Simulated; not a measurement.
# Sb: one atom moved over a plane

Aim: for Sb, map the energy of atom 1 (Sb) over a plane.

Method: DFT r2SCAN, scalar-relativistic, plane waves, PAW.

## (1) The structure to begin with

Symmetry: P6_3/mmc, No. 194, hexagonal system. Conventional cell: a = 3.369 Å, b = 3.369 Å, c = 5.330 Å, α = 90.00°, β = 90.00°, γ = 120.00°. Sb (site symmetry -6m2) is surrounded by 12 Sb at 3.30 to 3.37 Å.

As a file:

```xyz
2
Lattice="3.3690 0.0000 0.0000 -1.6845 2.9176 0.0000 0.0000 0.0000 5.3300" Properties=species:S:1:pos:R:3 pbc="T T T"
Sb    0.0000    1.9451    1.3325
Sb    1.6845    0.9725    3.9975
```

No relaxation comes first: the listed cell is the starting point.

## (2) Zero of energy

Reference values: F = -12997.3871 eV; pressure 2.33 GPa; largest force 0.000 eV/Å; gap on the mesh none (metal). It was computed beforehand with the settings of the runs below.

## (3) The scan: one atom moved over a plane

Atom 1 (Sb) is moved by p along (1.000, 0.000, 0.000) and q along (0.000, 0.000, 1.000) (Å), all else fixed; its images in the other cells move with it. Points alike by symmetry are run once.

## (4) p = -0.300, q = -0.300

Input file input.yaml:

```yaml
crystal:
  lattice:
    - [3.3690001795, 0.0, 0.0]
    - [-1.6845000898, 2.9176397408, 0.0]
    - [0.0, 0.0, 5.33]
  atoms:
    - { symbol: Sb, position: [0.2442861431, 0.6666666667, 0.1937148218] }
    - { symbol: Sb, position: [0.6666666667, 0.3333333333, 0.75] }
basis:
  ecutwfc: 500
kpoints:
  mp_grid: { grid: [18, 18, 10] }
hamiltonian:
  xc: r2scan
scf:
  occupations: { method: gaussian, width: 0.15 }
output:
  forces: true
  stress: true
  eigenvalues: true
```

Started as:

```console
> dft run input.yaml --threads 1 --pin off --max-ram 2560MiB --backend cpu --events-out ev --progress --plain --runs-dir out
```

Log, cut to the lines that bear on the results:

```text
Warning: RAYON_NUM_THREADS=1 ignored (pool sized by the plan → 1); use --threads N
[...]
Pseudopotentials: kind: paw
Pseudopotential: Sb, paw, valence charge 15, recommended cutoff 500 eV (meta_gga), Sb.paw
Functional definition: r2SCAN
[...]
Crystal: 2 atoms, lattice volume = 52.391 Å³
Basis set: ecut = 500 eV, 1339 PW (Γ), exchange–correlation on 100×100×160 points (64 copies of the dense FFT grid, shifted against one another)
Bands: 19, of which v1, the nominal top of the filled ones, is band 15 counted from 1 (14 counted from 0)
Symmetry: 2 space group operations
Space group: P-1 (ITA 2), of the structure as read, at distance tolerance 3.7e-5 Å
k-points: 1624 of 3240
[...]
SCF iter   1: F=—  HF=-12997.319836 eV  |F-HF|=—  |Δ(HF+E_count)|=         —  Δρ=5.22e-3  dr2=5.44e-3  dr2_τ=1.17e-3  ethr=1.77e-3  ⟨swp⟩=5.5  Hψ=151410  notcnv=0
[...]
SCF iter   7: F=-12997.344122 eV  HF=-12997.344122 eV  |F-HF|=5.05e-9  |Δ(HF+E_count)|=   6.29e-8  Δρ=6.28e-6  dr2=2.44e-8  dr2_τ=8.20e-10  ethr=3.33e-10  ⟨swp⟩=6.7  Hψ=135192  notcnv=0
[...]
SCF converged after 7 iterations
Free energy (F): -12997.344122 eV
[...]
E sigma→0 (E₀):  -12997.337433 eV
Entropy (-TS):   -0.013378 eV (-6.689 meV/atom)
Fermi energy:    12.067204 eV
[...]
--- Forces (eV/Å), atoms counted from 1 ---
  atom   1  Sb     0.07473531     0.00438328     0.50888275
  atom   2  Sb    -0.07473531    -0.00438328    -0.50888275
[...]
--- Stress (GPa, compression-positive) ---
        4.392696       1.552659       0.815344
        1.552658       4.956616       0.275343
        0.815340       0.275342       6.095419
  P = ⅓ Tr σ = 5.1482 GPa (51.482 kbar)
--- Band table (eV; the first three rows and the last of 1624) ---
  k-point 0: bands = ["-18.1766", "-18.1462", "-18.1336", "-18.1211", "-18.1011", "-18.0978", "-18.0915", "-18.0565", "-18.0355", "-17.9907", "-1.9919", "2.8960", "5.9679", "14.9373", "15.9804", "16.7292", "17.9498", "18.8110", "20.1611"]
[...]
```

Run time: 84 s. Hardware: 1 thread of Oxide Virtual Turin-like (Zen 5), shared host; peak memory 1.8 GiB.

## (5) At p = -0.300, q = 0.000

input.yaml: that of step 4 with these lines changed.

```diff
@@ -6,3 +6,3 @@
   atoms:
-    - { symbol: Sb, position: [0.2442861431, 0.6666666667, 0.1937148218] }
+    - { symbol: Sb, position: [0.2442861431, 0.6666666667, 0.25] }
     - { symbol: Sb, position: [0.6666666667, 0.3333333333, 0.75] }
```

Started as:

```console
> dft run input.yaml --threads 1 --pin off --max-ram 2560MiB --backend cpu --events-out ev --progress --plain --runs-dir out
```

Log, cut to the lines that bear on the results:

```text
Warning: RAYON_NUM_THREADS=1 ignored (pool sized by the plan → 1); use --threads N
[...]
Pseudopotentials: kind: paw
Pseudopotential: Sb, paw, valence charge 15, recommended cutoff 500 eV (meta_gga), Sb.paw
Functional definition: r2SCAN
[...]
Crystal: 2 atoms, lattice volume = 52.391 Å³
Basis set: ecut = 500 eV, 1339 PW (Γ), exchange–correlation on 100×100×160 points (64 copies of the dense FFT grid, shifted against one another)
Bands: 19, of which v1, the nominal top of the filled ones, is band 15 counted from 1 (14 counted from 0)
Symmetry: 4 space group operations
Space group: P21/m (ITA 11), of the structure as read, at distance tolerance 3.7e-5 Å
k-points: 984 of 3240
[...]
SCF iter   1: F=—  HF=-12997.382414 eV  |F-HF|=—  |Δ(HF+E_count)|=         —  Δρ=4.94e-3  dr2=4.63e-3  dr2_τ=5.10e-4  ethr=1.77e-3  ⟨swp⟩=5.5  Hψ=90042  notcnv=0
[...]
SCF iter   6: F=-12997.403941 eV  HF=-12997.403941 eV  |F-HF|=1.95e-8  |Δ(HF+E_count)|=   1.47e-6  Δρ=9.85e-6  dr2=5.45e-8  dr2_τ=2.00e-9  ethr=3.33e-10  ⟨swp⟩=5.4  Hψ=97118  notcnv=0
[...]
SCF converged after 6 iterations
Free energy (F): -12997.403941 eV
[...]
E sigma→0 (E₀):  -12997.396882 eV
Entropy (-TS):   -0.014118 eV (-7.059 meV/atom)
Fermi energy:    12.051992 eV
[...]
--- Forces (eV/Å), atoms counted from 1 ---
  atom   1  Sb    -0.07487006    -0.03514123     0.00000000
  atom   2  Sb     0.07487006     0.03514123     0.00000000
[...]
--- Stress (GPa, compression-positive) ---
        1.736362       0.802395       0.000000
        0.802395       1.966516       0.000000
        0.000000       0.000000       4.285373
  P = ⅓ Tr σ = 2.6628 GPa (26.628 kbar)
--- Band table (eV; the first three rows and the last of 984) ---
  k-point 0: bands = ["-18.1305", "-18.1300", "-18.1278", "-18.1084", "-18.1026", "-18.0973", "-18.0855", "-18.0706", "-18.0491", "-18.0174", "-1.7419", "2.8142", "5.7822", "15.1890", "16.1432", "16.8392", "18.0192", "18.5599", "20.3008"]
[...]
```

Run time: 50 s. Hardware: 1 thread of Oxide Virtual Turin-like (Zen 5), shared host; peak memory 1.2 GiB.

## (6) At p = 0.000, q = -0.300

input.yaml: that of step 5 with these lines changed.

```diff
@@ -6,3 +6,3 @@
   atoms:
-    - { symbol: Sb, position: [0.2442861431, 0.6666666667, 0.25] }
+    - { symbol: Sb, position: [0.3333333333, 0.6666666667, 0.1937148218] }
     - { symbol: Sb, position: [0.6666666667, 0.3333333333, 0.75] }
```

Started as:

```console
> dft run input.yaml --threads 1 --pin off --max-ram 2560MiB --backend cpu --events-out ev --progress --plain --runs-dir out
```

Log, cut to the lines that bear on the results:

```text
Warning: RAYON_NUM_THREADS=1 ignored (pool sized by the plan → 1); use --threads N
[...]
Pseudopotentials: kind: paw
Pseudopotential: Sb, paw, valence charge 15, recommended cutoff 500 eV (meta_gga), Sb.paw
Functional definition: r2SCAN
[...]
Crystal: 2 atoms, lattice volume = 52.391 Å³
Basis set: ecut = 500 eV, 1339 PW (Γ), exchange–correlation on 100×100×160 points (64 copies of the dense FFT grid, shifted against one another)
Bands: 19, of which v1, the nominal top of the filled ones, is band 15 counted from 1 (14 counted from 0)
Symmetry: 12 space group operations
Space group: P-3m1 (ITA 164), of the structure as read, at distance tolerance 3.7e-5 Å
k-points: 330 of 3240
[...]
SCF iter   1: F=—  HF=-12997.329986 eV  |F-HF|=—  |Δ(HF+E_count)|=         —  Δρ=5.27e-3  dr2=6.08e-3  dr2_τ=1.06e-3  ethr=1.77e-3  ⟨swp⟩=5.5  Hψ=30738  notcnv=0
[...]
SCF iter   7: F=-12997.355317 eV  HF=-12997.355317 eV  |F-HF|=2.51e-9  |Δ(HF+E_count)|=   1.06e-7  Δρ=5.30e-6  dr2=1.87e-8  dr2_τ=7.95e-10  ethr=3.33e-10  ⟨swp⟩=6.7  Hψ=27700  notcnv=0
[...]
SCF converged after 7 iterations
Free energy (F): -12997.355317 eV
[...]
E sigma→0 (E₀):  -12997.348309 eV
Entropy (-TS):   -0.014016 eV (-7.008 meV/atom)
Fermi energy:    12.076300 eV
[...]
--- Forces (eV/Å), atoms counted from 1 ---
  atom   1  Sb     0.00000000     0.00000000     0.26933790
  atom   2  Sb    -0.00000000    -0.00000000    -0.26933790
[...]
--- Stress (GPa, compression-positive) ---
        4.950984       0.000000       0.000000
        0.000000       4.950984      -0.000000
        0.000000      -0.000000       4.220595
  P = ⅓ Tr σ = 4.7075 GPa (47.075 kbar)
--- Band table (eV; the first three rows and the last of 330) ---
  k-point 0: bands = ["-18.1382", "-18.1382", "-18.1258", "-18.1139", "-18.1139", "-18.1078", "-18.0774", "-18.0774", "-18.0118", "-18.0118", "-1.9720", "2.8909", "5.9864", "15.3613", "15.3613", "17.4605", "17.4605", "18.7037", "20.0804"]
[...]
```

Wall time 24 s (1 thread of Oxide Virtual Turin-like (Zen 5), shared host); peak memory 0.71 GiB.

## (7) p = -0.300, q = -0.150

input.yaml: that of step 6 with these lines changed.

```diff
@@ -6,3 +6,3 @@
   atoms:
-    - { symbol: Sb, position: [0.3333333333, 0.6666666667, 0.1937148218] }
+    - { symbol: Sb, position: [0.2442861431, 0.6666666667, 0.2218574109] }
     - { symbol: Sb, position: [0.6666666667, 0.3333333333, 0.75] }
```

Started as:

```console
> dft run input.yaml --threads 1 --pin off --max-ram 2560MiB --backend cpu --events-out ev --progress --plain --runs-dir out
```

Log, cut to the lines that bear on the results:

```text
Warning: RAYON_NUM_THREADS=1 ignored (pool sized by the plan → 1); use --threads N
[...]
Pseudopotentials: kind: paw
Pseudopotential: Sb, paw, valence charge 15, recommended cutoff 500 eV (meta_gga), Sb.paw
Functional definition: r2SCAN
[...]
Crystal: 2 atoms, lattice volume = 52.391 Å³
Basis set: ecut = 500 eV, 1339 PW (Γ), exchange–correlation on 100×100×160 points (64 copies of the dense FFT grid, shifted against one another)
Bands: 19, of which v1, the nominal top of the filled ones, is band 15 counted from 1 (14 counted from 0)
Symmetry: 2 space group operations
Space group: P-1 (ITA 2), of the structure as read, at distance tolerance 3.7e-5 Å
k-points: 1624 of 3240
[...]
SCF iter   1: F=—  HF=-12997.369149 eV  |F-HF|=—  |Δ(HF+E_count)|=         —  Δρ=5.08e-3  dr2=5.05e-3  dr2_τ=6.65e-4  ethr=1.77e-3  ⟨swp⟩=5.4  Hψ=149169  notcnv=0
[...]
SCF iter   6: F=-12997.391648 eV  HF=-12997.391648 eV  |F-HF|=2.79e-8  |Δ(HF+E_count)|=   1.35e-6  Δρ=1.24e-5  dr2=9.12e-8  dr2_τ=3.68e-9  ethr=3.33e-10  ⟨swp⟩=5.3  Hψ=154744  notcnv=0
[...]
SCF converged after 6 iterations
Free energy (F): -12997.391648 eV
[...]
E sigma→0 (E₀):  -12997.384379 eV
Entropy (-TS):   -0.014539 eV (-7.269 meV/atom)
Fermi energy:    12.072790 eV
[...]
--- Forces (eV/Å), atoms counted from 1 ---
  atom   1  Sb    -0.04331981    -0.02774575     0.15980901
  atom   2  Sb     0.04331981     0.02774575    -0.15980901
[...]
--- Stress (GPa, compression-positive) ---
        2.552183       0.979327       0.129905
        0.979327       2.885913       0.061830
        0.129909       0.061831       4.253218
  P = ⅓ Tr σ = 3.2304 GPa (32.304 kbar)
--- Band table (eV; the first three rows and the last of 1624) ---
  k-point 0: bands = ["-18.1464", "-18.1346", "-18.1235", "-18.1111", "-18.1051", "-18.0953", "-18.0893", "-18.0674", "-18.0463", "-18.0114", "-1.8052", "2.8346", "5.8302", "15.1252", "16.1026", "16.8119", "18.0004", "18.6290", "20.2572"]
[...]
```

It took 82 s on 1 thread of Oxide Virtual Turin-like (Zen 5), shared host; peak memory 1.7 GiB.

## (8) At p = -0.150, q = -0.300

input.yaml: that of step 7 with these lines changed.

```diff
@@ -6,3 +6,3 @@
   atoms:
-    - { symbol: Sb, position: [0.2442861431, 0.6666666667, 0.2218574109] }
+    - { symbol: Sb, position: [0.2888097382, 0.6666666667, 0.1937148218] }
     - { symbol: Sb, position: [0.6666666667, 0.3333333333, 0.75] }
```

Started as:

```console
> dft run input.yaml --threads 1 --pin off --max-ram 2560MiB --backend cpu --events-out ev --progress --plain --runs-dir out
```

Log, cut to the lines that bear on the results:

```text
[...]
SCF converged after 7 iterations
Free energy (F): -12997.352276 eV
[...]
E sigma→0 (E₀):  -12997.345234 eV
Entropy (-TS):   -0.014084 eV (-7.042 meV/atom)
Fermi energy:    12.070311 eV
[...]
--- Forces (eV/Å), atoms counted from 1 ---
  atom   1  Sb     0.03844375    -0.00443360     0.35039028
  atom   2  Sb    -0.03844375     0.00443360    -0.35039028
[...]
--- Stress (GPa, compression-positive) ---
        4.732551       0.774025       0.429416
        0.774025       4.900308       0.070868
        0.429413       0.070868       4.756813
  P = ⅓ Tr σ = 4.7966 GPa (47.966 kbar)
--- Band table (eV; the first three rows and the last of 1624) ---
  k-point 0: bands = ["-18.1552", "-18.1349", "-18.1332", "-18.1174", "-18.1081", "-18.1057", "-18.0866", "-18.0692", "-18.0243", "-18.0018", "-1.9781", "2.8918", "5.9819", "15.1201", "15.6504", "17.0948", "17.7738", "18.7255", "20.0942"]
[...]
```

Run time: 92 s. Hardware: 1 thread of Oxide Virtual Turin-like (Zen 5), shared host; peak memory 1.8 GiB.

## (9) At p = -0.150, q = 0.000

input.yaml: that of step 8 with these lines changed.

```diff
@@ -6,3 +6,3 @@
   atoms:
-    - { symbol: Sb, position: [0.2888097382, 0.6666666667, 0.1937148218] }
+    - { symbol: Sb, position: [0.2888097382, 0.6666666667, 0.25] }
     - { symbol: Sb, position: [0.6666666667, 0.3333333333, 0.75] }
```

Started as:

```console
> dft run input.yaml --threads 1 --pin off --max-ram 2560MiB --backend cpu --events-out ev --progress --plain --runs-dir out
```

Log, cut to the lines that bear on the results:

```text
Warning: RAYON_NUM_THREADS=1 ignored (pool sized by the plan → 1); use --threads N
[...]
Pseudopotentials: kind: paw
Pseudopotential: Sb, paw, valence charge 15, recommended cutoff 500 eV (meta_gga), Sb.paw
Functional definition: r2SCAN
[...]
Crystal: 2 atoms, lattice volume = 52.391 Å³
Basis set: ecut = 500 eV, 1339 PW (Γ), exchange–correlation on 100×100×160 points (64 copies of the dense FFT grid, shifted against one another)
Bands: 19, of which v1, the nominal top of the filled ones, is band 15 counted from 1 (14 counted from 0)
Symmetry: 4 space group operations
Space group: P21/m (ITA 11), of the structure as read, at distance tolerance 3.7e-5 Å
k-points: 984 of 3240
[...]
SCF iter   1: F=—  HF=-12997.370583 eV  |F-HF|=—  |Δ(HF+E_count)|=         —  Δρ=4.97e-3  dr2=4.75e-3  dr2_τ=4.79e-4  ethr=1.77e-3  ⟨swp⟩=5.4  Hψ=89662  notcnv=0
[...]
SCF converged after 6 iterations
Free energy (F): -12997.392429 eV
[...]
E sigma→0 (E₀):  -12997.384825 eV
Entropy (-TS):   -0.015209 eV (-7.604 meV/atom)
Fermi energy:    12.043867 eV
[...]
--- Forces (eV/Å), atoms counted from 1 ---
  atom   1  Sb    -0.06788333    -0.01623659     0.00000000
  atom   2  Sb     0.06788333     0.01623659     0.00000000
[...]
--- Stress (GPa, compression-positive) ---
        1.768789       0.364096       0.000000
        0.364096       1.786337       0.000000
        0.000000       0.000000       3.657606
  P = ⅓ Tr σ = 2.4042 GPa (24.042 kbar)
--- Band table (eV; the first three rows and the last of 984) ---
  k-point 0: bands = ["-18.1254", "-18.1246", "-18.1201", "-18.1105", "-18.1053", "-18.1025", "-18.1012", "-18.0897", "-18.0434", "-18.0272", "-1.7369", "2.8107", "5.7924", "15.3528", "15.8360", "17.1809", "17.8203", "18.5324", "20.2230"]
[...]
```

Wall time 95 s (1 thread of Oxide Virtual Turin-like (Zen 5), shared host); peak memory 1.3 GiB.

## (10) Point p = 0.000, q = -0.150

input.yaml: that of step 9 with these lines changed.

```diff
@@ -6,3 +6,3 @@
   atoms:
-    - { symbol: Sb, position: [0.2888097382, 0.6666666667, 0.25] }
+    - { symbol: Sb, position: [0.3333333333, 0.6666666667, 0.2218574109] }
     - { symbol: Sb, position: [0.6666666667, 0.3333333333, 0.75] }
```

Started as:

```console
> dft run input.yaml --threads 1 --pin off --max-ram 2560MiB --backend cpu --events-out ev --progress --plain --runs-dir out
```

Log, cut to the lines that bear on the results:

```text
[...]
SCF converged after 6 iterations
Free energy (F): -12997.380491 eV
[...]
E sigma→0 (E₀):  -12997.372700 eV
Entropy (-TS):   -0.015582 eV (-7.791 meV/atom)
Fermi energy:    12.072226 eV
[...]
--- Forces (eV/Å), atoms counted from 1 ---
  atom   1  Sb     0.00000000     0.00000000     0.08657889
  atom   2  Sb    -0.00000000     0.00000000    -0.08657889
[...]
--- Stress (GPa, compression-positive) ---
        2.702172       0.000000       0.000000
        0.000000       2.702172      -0.000000
        0.000000       0.000000       3.141186
  P = ⅓ Tr σ = 2.8485 GPa (28.485 kbar)
--- Band table (eV; the first three rows and the last of 330) ---
  k-point 0: bands = ["-18.1236", "-18.1225", "-18.1210", "-18.1210", "-18.1118", "-18.1118", "-18.0938", "-18.0938", "-18.0322", "-18.0322", "-1.7961", "2.8297", "5.8441", "15.5166", "15.5166", "17.5063", "17.5063", "18.5720", "20.1642"]
[...]
```

It took 15 s on 1 thread of Oxide Virtual Turin-like (Zen 5), shared host; peak memory 0.71 GiB.

## (11) Point p = -0.150, q = -0.150

input.yaml: that of step 10 with these lines changed.

```diff
@@ -6,3 +6,3 @@
   atoms:
-    - { symbol: Sb, position: [0.3333333333, 0.6666666667, 0.2218574109] }
+    - { symbol: Sb, position: [0.2888097382, 0.6666666667, 0.2218574109] }
     - { symbol: Sb, position: [0.6666666667, 0.3333333333, 0.75] }
```

Started as:

```console
> dft run input.yaml --threads 1 --pin off --max-ram 2560MiB --backend cpu --events-out ev --progress --plain --runs-dir out
```

Log, cut to the lines that bear on the results:

```text
[...]
SCF converged after 6 iterations
Free energy (F): -12997.384103 eV
[...]
E sigma→0 (E₀):  -12997.376258 eV
Entropy (-TS):   -0.015691 eV (-7.845 meV/atom)
Fermi energy:    12.072778 eV
[...]
--- Forces (eV/Å), atoms counted from 1 ---
  atom   1  Sb    -0.04629746    -0.01448737     0.10634946
  atom   2  Sb     0.04629746     0.01448737    -0.10634946
[...]
--- Stress (GPa, compression-positive) ---
        2.663862       0.445119       0.037680
        0.445119       2.715058      -0.010043
        0.037682      -0.010042       3.430895
  P = ⅓ Tr σ = 2.9366 GPa (29.366 kbar)
--- Band table (eV; the first three rows and the last of 1624) ---
  k-point 0: bands = ["-18.1340", "-18.1290", "-18.1223", "-18.1123", "-18.1116", "-18.1038", "-18.0971", "-18.0842", "-18.0402", "-18.0225", "-1.7984", "2.8307", "5.8412", "15.2935", "15.7890", "17.1593", "17.8089", "18.5849", "20.1808"]
[...]
```

Wall time 84 s (1 thread of Oxide Virtual Turin-like (Zen 5), shared host); peak memory 1.8 GiB.

## (12) The scan collected

Energy above the undisturbed cell in eV/cell; points alike by symmetry are filled in, and a dash was not computed:

```csv
p \ q,-0.300,-0.150,0.000,0.150,0.300
-0.300,0.043,-0.005,-0.017,-0.005,0.043
-0.150,0.035,0.003,-0.005,0.003,0.035
0.000,0.032,0.007,0.000,0.007,0.032
0.150,0.035,0.003,-0.005,0.003,0.035
0.300,0.043,-0.005,-0.017,-0.005,0.043
```

Pressure in GPa:

```
 p \ q  -0.300  -0.150  0.000  0.150  0.300
-0.300     5.1     3.2    2.7    3.2    5.1
-0.150     4.8     2.9    2.4    2.9    4.8
 0.000     4.7     2.8    2.3    2.8    4.7
 0.150     4.8     2.9    2.4    2.9    4.8
 0.300     5.1     3.2    2.7    3.2    5.1
```

## (13) Results

```
                         quantity                                       value
                    highest point  0.043 eV/cell at (p, q) = (-0.300, -0.300)
lowest point away from the origin           -0.017 eV/cell at (-0.300, 0.000)
```

**Reading.** Of the points run, the lowest is (-0.300, 0.000), 0.017 eV/cell below the undisturbed cell, which was taken as given and not relaxed at this level. The runs treat Sb without spin-orbit coupling.
